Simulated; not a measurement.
# BaAlGeH: an energy map of one atom

This session takes BaAlGeH and sets out to map the energy of atom 4 (H) over a plane.

Program: an electronic-structure code. Level of theory: DFT PBEsol, scalar-relativistic, plane waves, PAW. These are calculated values, not measurements.

**1. Starting point**

Symmetry: P3m1, No. 156, trigonal system. The conventional cell has a = 4.345 Å, b = 4.345 Å, c = 5.216 Å, α = 90.00°, β = 90.00°, γ = 120.00°. Ba (site symmetry 3m) is surrounded by 3 H at 2.60 Å. Al (site symmetry 3m) is surrounded by 1 H at 1.73 Å. Ge (site symmetry 3m) has 3 Al at 2.55 Å in its first shell of neighbours. Around H (site symmetry 3m) lie 1 Al at 1.73 Å.

Structure file:

```cif
data_structure
_symmetry_space_group_name_H-M 'P 1'
_symmetry_Int_Tables_number 1
_cell_length_a 4.3448
_cell_length_b 4.3448
_cell_length_c 5.2161
_cell_angle_alpha 90.000
_cell_angle_beta 90.000
_cell_angle_gamma 120.000
_cell_volume 85.27
loop_
_atom_site_label
_atom_site_type_symbol
_atom_site_fract_x
_atom_site_fract_y
_atom_site_fract_z
_atom_site_occupancy
Ba1 Ba 0.00000 0.00000 0.00000 1
Al1 Al 0.66667 0.33333 0.53950 1
Ge1 Ge 0.33333 0.66667 0.45510 1
H1 H 0.66667 0.33333 0.87030 1
```

No relaxation comes first: the listed cell is the starting point.

**2. The reference cell**

The reference gives a free energy of -10658.5348 eV, pressure -1.20 GPa, largest force 0.140 eV/Å and gap on the mesh 0.80 eV. It was computed beforehand with the settings of the runs below.

**3. The scan: an energy map of one atom**

Atom 4 (H) is moved by p along (1.000, 0.000, 0.000) and q along (0.000, 0.000, 1.000) (Å), all else fixed; its images in the other cells move with it. Points alike by symmetry are run once.

**4. At p = -0.600, q = -0.600**

The input, input.yaml:

```yaml
crystal:
  lattice:
    - [4.3448392139, 0.0, 0.0]
    - [-2.172419607, 3.7627411346, 0.0]
    - [0.0, 0.0, 5.21606]
  atoms:
    - { symbol: Ba, position: [0.0, 0.0, 0.0] }
    - { symbol: Al, position: [0.6666666667, 0.3333333333, 0.5395] }
    - { symbol: Ge, position: [0.3333333333, 0.6666666667, 0.4551] }
    - { symbol: H, position: [0.5285717981, 0.3333333333, 0.7552706483] }
basis:
  ecutwfc: 420
kpoints:
  mp_grid: { grid: [6, 6, 6] }
hamiltonian:
  xc: pbesol
scf:
  occupations: { method: gaussian, width: 0.05 }
output:
  forces: true
  stress: true
  eigenvalues: true
```

Launch:

```
$ dft run input.yaml --threads 1 --pin off --max-ram 2560MiB --backend cpu --events-out ev --progress --plain --runs-dir out
```

The log of the run (excerpt; [...] marks lines left out):

```text
Warning: RAYON_NUM_THREADS=1 ignored (pool sized by the plan → 1); use --threads N
[...]
Pseudopotentials: kind: paw
Pseudopotential: Ba, paw, valence charge 10, recommended cutoff 420 eV (normal), Ba.paw
Pseudopotential: Al, paw, valence charge 3, recommended cutoff 420 eV (normal), Al.paw
Pseudopotential: Ge, paw, valence charge 14, recommended cutoff 420 eV (normal), Ge.paw
Pseudopotential: H, paw, valence charge 1, recommended cutoff 420 eV (normal), H.paw
Functional definition: PBEsol
[...]
Crystal: 4 atoms, lattice volume = 85.275 Å³
Basis set: ecut = 420 eV, 1691 PW (Γ), exchange–correlation on 60×60×72 points (8 copies of the dense FFT grid, shifted against one another)
[...]
E sigma→0 (E₀):  -10656.699171 eV
Entropy (-TS):   -0.000049 eV (-0.012 meV/atom)
Fermi energy:    7.919587 eV
[...]
--- Forces (eV/Å), atoms counted from 1 ---
  atom   1  Ba    -0.31382038    -0.23737140     0.16466290
  atom   2  Al     3.68074654    -0.12580706    -7.53672145
  atom   3  Ge    -0.49425676     0.13752007    -0.52010846
  atom   4  H     -2.87268450     0.22566318     7.89215687
[...]
--- Stress (GPa, compression-positive) ---
        3.796180      -1.899857      -6.643434
       -1.899836      -0.325435      -0.697126
       -6.643394      -0.697093      14.015363
  P = ⅓ Tr σ = 5.8287 GPa (58.287 kbar)
--- Band table (eV; the first three rows and the last of 112) ---
  k-point 0: bands = ["-19.7812", "-15.7288", "-15.7240", "-15.6957", "-15.6936", "-15.6876", "-5.1687", "-4.8244", "-4.7826", "-1.9144", "2.9056", "7.0114", "7.1769", "7.2431", "8.6378", "10.0713", "10.8360", "11.6182"]
[...]
```

It took 23 s on 1 thread of Arm Neoverse V1, shared host; peak memory 0.42 GiB.

**5. p = -0.600, q = 0.000**

Edit input.yaml of step 4 so:

```diff
@@ -9,3 +9,3 @@
     - { symbol: Ge, position: [0.3333333333, 0.6666666667, 0.4551] }
-    - { symbol: H, position: [0.5285717981, 0.3333333333, 0.7552706483] }
+    - { symbol: H, position: [0.5285717981, 0.3333333333, 0.8703] }
 basis:
```

Launch:

```
$ dft run input.yaml --threads 1 --pin off --max-ram 2560MiB --backend cpu --events-out ev --progress --plain --runs-dir out
```

The log of the run (excerpt; [...] marks lines left out):

```text
[...]
SCF converged after 7 iterations
Free energy (F): -10658.038650 eV
[...]
E sigma→0 (E₀):  -10658.038650 eV
Fermi energy:    7.931290 eV
[...]
--- Forces (eV/Å), atoms counted from 1 ---
  atom   1  Ba    -1.24787848    -0.79614690     0.38105354
  atom   2  Al    -0.22925742    -0.03829373     0.27846765
  atom   3  Ge    -0.36774952     0.08377376    -0.04845796
  atom   4  H      1.84488147     0.75066600    -0.61107406
[...]
--- Stress (GPa, compression-positive) ---
        0.901732       1.260476       0.497512
        1.260474       0.168464      -1.262160
        0.497511      -1.262161      -1.802634
  P = ⅓ Tr σ = -0.2441 GPa (-2.441 kbar)
--- Band table (eV; the first three rows and the last of 112) ---
  k-point 0: bands = ["-19.5856", "-15.8080", "-15.8056", "-15.7712", "-15.7676", "-15.7647", "-5.0190", "-4.7011", "-4.5992", "-1.7011", "3.5473", "6.7276", "7.1276", "7.1722", "8.6509", "10.3005", "10.8073", "11.4992"]
[...]
```

It took 27 s on 1 thread of Arm Neoverse V1, shared host; peak memory 0.42 GiB.

**6. p = -0.600, q = 0.600**

Edit input.yaml of step 5 so:

```diff
@@ -9,3 +9,3 @@
     - { symbol: Ge, position: [0.3333333333, 0.6666666667, 0.4551] }
-    - { symbol: H, position: [0.5285717981, 0.3333333333, 0.8703] }
+    - { symbol: H, position: [0.5285717981, 0.3333333333, 0.9853293517] }
 basis:
```

Launch:

```
$ dft run input.yaml --threads 1 --pin off --max-ram 2560MiB --backend cpu --events-out ev --progress --plain --runs-dir out
```

The log of the run (excerpt; [...] marks lines left out):

```text
Warning: RAYON_NUM_THREADS=1 ignored (pool sized by the plan → 1); use --threads N
[...]
[... 5 set-up lines as earlier in the session ...]
[...]
  atom   4  H      2.44620974     1.14484367    -0.63999627
[...]
--- Stress (GPa, compression-positive) ---
        2.547293       3.456573       0.752139
        3.456573       1.169906      -0.391469
        0.752139      -0.391469      -3.079846
  P = ⅓ Tr σ = 0.2125 GPa (2.125 kbar)
--- Band table (eV; the first three rows and the last of 112) ---
  k-point 0: bands = ["-19.4132", "-15.9787", "-15.9750", "-15.9496", "-15.9449", "-15.9429", "-4.8274", "-4.6121", "-4.4372", "-1.7359", "4.0997", "6.3973", "7.0405", "7.0810", "8.5718", "10.3943", "10.7937", "11.2533"]
[...]
```

It took 24 s on 1 thread of Arm Neoverse V1, shared host; peak memory 0.42 GiB.

**7. p = 0.000, q = -0.600**

Edit input.yaml of step 6 so:

```diff
@@ -9,3 +9,3 @@
     - { symbol: Ge, position: [0.3333333333, 0.6666666667, 0.4551] }
-    - { symbol: H, position: [0.5285717981, 0.3333333333, 0.9853293517] }
+    - { symbol: H, position: [0.6666666667, 0.3333333333, 0.7552706483] }
 basis:
```

Launch:

```
$ dft run input.yaml --threads 1 --pin off --max-ram 2560MiB --backend cpu --events-out ev --progress --plain --runs-dir out
```

The log of the run (excerpt; [...] marks lines left out):

```text
Warning: RAYON_NUM_THREADS=1 ignored (pool sized by the plan → 1); use --threads N
[...]
[... 5 set-up lines as earlier in the session ...]
[...]
  atom   4  H     -0.00000000     0.00000000    17.56422556
[...]
--- Stress (GPa, compression-positive) ---
       -1.160644       0.000000      -0.000000
        0.000000      -1.160644       0.000000
       -0.000000       0.000000      32.939359
  P = ⅓ Tr σ = 10.2060 GPa (102.060 kbar)
--- Band table (eV; the first three rows and the last of 34) ---
  k-point 0: bands = ["-19.8902", "-15.6349", "-15.6349", "-15.6011", "-15.6011", "-15.6001", "-5.2282", "-4.8910", "-4.8910", "-1.8783", "2.5838", "7.1211", "7.2033", "7.2033", "8.6399", "10.8218", "10.8218", "11.2756"]
[...]
```

Wall time 8.5 s (1 thread of Arm Neoverse V1, shared host); peak memory 0.34 GiB.

**8. p = 0.000, q = 0.600**

Edit input.yaml of step 7 so:

```diff
@@ -9,3 +9,3 @@
     - { symbol: Ge, position: [0.3333333333, 0.6666666667, 0.4551] }
-    - { symbol: H, position: [0.6666666667, 0.3333333333, 0.7552706483] }
+    - { symbol: H, position: [0.6666666667, 0.3333333333, 0.9853293517] }
 basis:
```

Launch:

```
$ dft run input.yaml --threads 1 --pin off --max-ram 2560MiB --backend cpu --events-out ev --progress --plain --runs-dir out
```

The log of the run (excerpt; [...] marks lines left out):

```text
[...]
SCF converged after 7 iterations
Free energy (F): -10658.190682 eV
[...]
E sigma→0 (E₀):  -10658.190676 eV
Entropy (-TS):   -0.000011 eV (-0.003 meV/atom)
Fermi energy:    7.535651 eV
[...]
--- Forces (eV/Å), atoms counted from 1 ---
  atom   1  Ba     0.00000000    -0.00000000     0.10346450
  atom   2  Al    -0.00000000     0.00000000     0.15293972
  atom   3  Ge    -0.00000000    -0.00000000     0.38359604
[...]
--- Stress (GPa, compression-positive) ---
       -0.746477       0.000000       0.000000
        0.000000      -0.746477      -0.000000
        0.000000      -0.000000      -3.752040
  P = ⅓ Tr σ = -1.7483 GPa (-17.483 kbar)
--- Band table (eV; the first three rows and the last of 34) ---
  k-point 0: bands = ["-19.4536", "-15.9239", "-15.9239", "-15.8907", "-15.8903", "-15.8903", "-4.8753", "-4.4736", "-4.4736", "-1.7193", "4.0143", "6.4354", "7.0566", "7.0566", "8.6065", "10.7829", "10.7829", "11.8623"]
[...]
```

Run time: 7.8 s. Hardware: 1 thread of Arm Neoverse V1, shared host; peak memory 0.33 GiB.

**9. At p = -0.600, q = -0.300**

Edit input.yaml of step 8 so:

```diff
@@ -9,3 +9,3 @@
     - { symbol: Ge, position: [0.3333333333, 0.6666666667, 0.4551] }
-    - { symbol: H, position: [0.6666666667, 0.3333333333, 0.9853293517] }
+    - { symbol: H, position: [0.5285717981, 0.3333333333, 0.8127853242] }
 basis:
```

Launch:

```
$ dft run input.yaml --threads 1 --pin off --max-ram 2560MiB --backend cpu --events-out ev --progress --plain --runs-dir out
```

The log of the run (excerpt; [...] marks lines left out):

```text
[...]
SCF converged after 7 iterations
Free energy (F): -10657.964050 eV
[...]
E sigma→0 (E₀):  -10657.964050 eV
Fermi energy:    7.902890 eV
[...]
--- Forces (eV/Å), atoms counted from 1 ---
  atom   1  Ba    -0.72821032    -0.49379628     0.30145358
  atom   2  Al     0.45747430    -0.07990217    -1.56069515
  atom   3  Ge    -0.42839911     0.10625513    -0.29063468
  atom   4  H      0.69913057     0.46744530     1.54986621
[...]
--- Stress (GPa, compression-positive) ---
        0.777980      -0.396347      -0.933905
       -0.396353      -0.215075      -1.090918
       -0.933909      -1.090924       2.957987
  P = ⅓ Tr σ = 1.1736 GPa (11.736 kbar)
--- Band table (eV; the first three rows and the last of 112) ---
  k-point 0: bands = ["-19.6908", "-15.7484", "-15.7461", "-15.7145", "-15.7093", "-15.7087", "-5.1101", "-4.7632", "-4.6982", "-1.7657", "3.2096", "6.9064", "7.1608", "7.2115", "8.6717", "10.1958", "10.8222", "11.6017"]
[...]
```

Wall time 25 s (1 thread of Arm Neoverse V1, shared host); peak memory 0.42 GiB.

**10. At p = -0.600, q = 0.300**

Edit input.yaml of step 9 so:

```diff
@@ -9,3 +9,3 @@
     - { symbol: Ge, position: [0.3333333333, 0.6666666667, 0.4551] }
-    - { symbol: H, position: [0.5285717981, 0.3333333333, 0.8127853242] }
+    - { symbol: H, position: [0.5285717981, 0.3333333333, 0.9278146758] }
 basis:
```

Launch:

```
$ dft run input.yaml --threads 1 --pin off --max-ram 2560MiB --backend cpu --events-out ev --progress --plain --runs-dir out
```

The log of the run (excerpt; [...] marks lines left out):

```text
Warning: RAYON_NUM_THREADS=1 ignored (pool sized by the plan → 1); use --threads N
[...]
[... 5 set-up lines as earlier in the session ...]
[...]
  atom   4  H      2.29770676     1.00764800    -0.98164013
[...]
--- Stress (GPa, compression-positive) ---
        1.832535       2.707783       0.655151
        2.707783       0.729279      -1.017083
        0.655151      -1.017083      -3.078437
  P = ⅓ Tr σ = -0.1722 GPa (-1.722 kbar)
--- Band table (eV; the first three rows and the last of 112) ---
  k-point 0: bands = ["-19.4865", "-15.8938", "-15.8907", "-15.8578", "-15.8550", "-15.8516", "-4.9113", "-4.6530", "-4.5056", "-1.7036", "3.8470", "6.5419", "7.0818", "7.1241", "8.6076", "10.3701", "10.7987", "11.3687"]
[...]
```

It took 24 s on 1 thread of Arm Neoverse V1, shared host; peak memory 0.42 GiB.

**11. p = -0.300, q = -0.600**

Edit input.yaml of step 10 so:

```diff
@@ -9,3 +9,3 @@
     - { symbol: Ge, position: [0.3333333333, 0.6666666667, 0.4551] }
-    - { symbol: H, position: [0.5285717981, 0.3333333333, 0.9278146758] }
+    - { symbol: H, position: [0.5976192324, 0.3333333333, 0.7552706483] }
 basis:
```

Launch:

```
$ dft run input.yaml --threads 1 --pin off --max-ram 2560MiB --backend cpu --events-out ev --progress --plain --runs-dir out
```

The log of the run (excerpt; [...] marks lines left out):

```text
[...]
SCF converged after 7 iterations
Free energy (F): -10655.718166 eV
[...]
E sigma→0 (E₀):  -10655.718166 eV
Fermi energy:    7.844311 eV
[...]
--- Forces (eV/Å), atoms counted from 1 ---
  atom   1  Ba    -0.08946148    -0.04808575    -0.00776058
  atom   2  Al     3.46737161    -0.03675951   -13.79754339
  atom   3  Ge    -0.27218276     0.03930587    -0.49406790
  atom   4  H     -3.10573744     0.04553958    14.29936110
[...]
--- Stress (GPa, compression-positive) ---
        1.018820      -1.247561      -6.527078
       -1.247538      -0.947143      -0.155524
       -6.527020      -0.155451      26.383253
  P = ⅓ Tr σ = 8.8183 GPa (88.183 kbar)
--- Band table (eV; the first three rows and the last of 112) ---
  k-point 0: bands = ["-19.8613", "-15.6594", "-15.6576", "-15.6268", "-15.6248", "-15.6224", "-5.2105", "-4.8737", "-4.8619", "-1.8886", "2.6621", "7.0878", "7.1897", "7.2228", "8.6412", "10.5011", "10.8293", "11.5040"]
[...]
```

It took 24 s on 1 thread of Arm Neoverse V1, shared host; peak memory 0.42 GiB.

**12. Point p = -0.300, q = 0.000**

Edit input.yaml of step 11 so:

```diff
@@ -9,3 +9,3 @@
     - { symbol: Ge, position: [0.3333333333, 0.6666666667, 0.4551] }
-    - { symbol: H, position: [0.5976192324, 0.3333333333, 0.7552706483] }
+    - { symbol: H, position: [0.5976192324, 0.3333333333, 0.8703] }
 basis:
@@ -22 +22,5 @@
   eigenvalues: true
+  write_density: true
+  write_potential: true
+  elf: true
+  volumetric_format: npy
```

Launch:

```
$ dft run input.yaml --threads 1 --pin off --max-ram 2560MiB --backend cpu --events-out ev --progress --plain --runs-dir out
```

The log of the run:

```text
[... 38 lines left out ...]
SCF 1 converged in 6 iterations: F = -10658.422670 eV  dr2 = 8.72e-8
SCF converged after 6 iterations
Free energy (F): -10658.422670 eV
Harris-Foulkes:  -10658.422670 eV  (|F-HF|=6.15e-10)
Internal energy: -10658.422670 eV  (E = F + TS)
E sigma→0 (E₀):  -10658.422670 eV
Fermi energy:    7.939747 eV
--- Per-component energies (eV) ---
  E_band       = -186.536127
  E_kinetic    = 317.035245
  E_local      = -2992.818154  (includes V_loc(G=0)·N_el)
  E_nonlocal   = 490.049645
  E_hartree    = 1297.893204
  E_xc         = -290.503990
  E_vxc        = -241.668113  (∫ρ·V_xc dr)
  E_paw        = -7574.954521  (= ΣΔE_a)
  E_vpaw       = -354.913494  (= ΣTr[D̂ρ^β])
  E_aug_tail   = -0.000870  (compensation charges beyond the density's cutoff)
  E_ewald      = -1906.211738
  E_core_change = 1.088508  (= ΣΔE_core)
  E_smearing   = -0.000000  (= −TS)
  E_closure    = 0.000000  (closes the sum)
  Σ components = -10658.422670   (vs F -10658.422670, Δ=0.00e0)
--- Forces (eV/Å), atoms counted from 1 ---
  atom   1  Ba    -0.49946066    -0.18229349     0.08811325
  atom   2  Al    -0.08112033    -0.01160555     0.02765622
  atom   3  Ge    -0.19620802     0.02198626    -0.04893094
  atom   4  H      0.77677796     0.17190932    -0.06678505
  max |Σ_I F_I| component: 5.35e-5 eV/Å
--- Stress (GPa, compression-positive) ---
       -0.534238       0.327922       0.330438
        0.327921      -0.842748      -0.296280
        0.330438      -0.296280      -1.603260
  P = ⅓ Tr σ = -0.9934 GPa (-9.934 kbar)
--- Band table (eV; the first three rows and the last of 112) ---
  k-point 0: bands = ["-19.6324", "-15.7639", "-15.7629", "-15.7246", "-15.7229", "-15.7202", "-5.0292", "-4.6721", "-4.6464", "-1.6918", "3.3608", "6.7788", "7.1371", "7.1565", "8.6775", "10.6461", "10.8016", "11.6864"]
  k-point 1: bands = ["-19.6316", "-15.7639", "-15.7629", "-15.7246", "-15.7229", "-15.7202", "-5.1092", "-4.6702", "-4.6443", "-1.4953", "3.1277", "6.8745", "7.2151", "7.2811", "8.7644", "10.1634", "10.2771", "11.0445"]
  k-point 2: bands = ["-19.6299", "-15.7639", "-15.7628", "-15.7246", "-15.7229", "-15.7201", "-5.2534", "-4.6662", "-4.6400", "-1.0785", "2.6425", "7.1380", "7.3865", "7.5181", "8.8890", "9.6776", "9.7252", "10.4208"]
  k-point 111: bands = ["-19.5834", "-15.7636", "-15.7607", "-15.7248", "-15.7233", "-15.7182", "-5.2775", "-5.0017", "-4.7798", "-0.2851", "2.1703", "4.2329", "5.9638", "6.8473", "9.2261", "11.0711", "11.8301", "12.6035"]
```

Wall time 30 s (1 thread of Arm Neoverse V1, shared host); peak memory 0.43 GiB.

Density in a lattice plane of the grid's cell (edges 4.34 and 5.22 Å, at 0.333 of the third edge), which holds Al and H.

Ten even steps from '0' (0.04 e/Å³) to '9' (1.53 e/Å³):
```
00111100011232100000
00010000013686310000
00000000013797310000
00000000012454210000
00000000011232210000
00000000001111110000
00000000001100000000
00000000000000000010
00000001110000000111
11111111111000000111
11111111111000000111
00000000000000000000
00000000000000000000
00000000000000000000
00000000000000000000
00000000000000000000
00000000000000000000
00011000000000000000
00111100000000000000
01111100000111000000
```
Columns run along the first of these edges and rows up along the second, over one cell in 20 and 20 even steps from the bottom left corner. Atoms in the plane (fractional): Al at (0.67, 0.54), H at (0.60, 0.87).

ELF in the same plane.

Ten even steps from ' ' (0.04) to '@' (1.00):
```
::--==++==--......++@@@@@@@@@@%%==..    
..::------::..  ::##@@@@@@@@@@@@**::    
  ........      --%%@@@@@@@@@@@@**--    
              ..--##@@@@@@@@@@%%**--..  
......        ..--++%%@@@@@@@@##++--::..
--::::::......::::==**##%%%%##++==------
++====--------------------::....::==++++
**++++======++++++==::          ..==****
**++++==++++******++--    ::..  ..++####
**++++====++****####==..  ....  ::++####
**++++====++****####**::      ..--**####
++++======++++********++::..::--++******
++==========++++++++++++==--====++++++++
----------------==========----==========
::............::::::::::::::::::::::::::
    ......          ..................  
  ..........                            
..::::----::..        ........          
::--======--::      ::==++++==::        
::==++++++==::..  ::**%%@@@@%%++::      
```
Columns run along the first of these edges and rows up along the second, over one cell in 20 and 20 even steps from the bottom left corner. Atoms in the plane (fractional): Al at (0.67, 0.54), H at (0.60, 0.87).

Both are smooth fields of the valence electrons: close to the nuclei they are not physical.

Maxima of ELF outside the ion cores: 1.00 at H; 0.88 on the Al–Ge line, 1.0 Å from Al; 0.78 beside Ge, off the lines to its neighbours, 1.4 Å from Ge.

(Continued in part 2 of 2.)
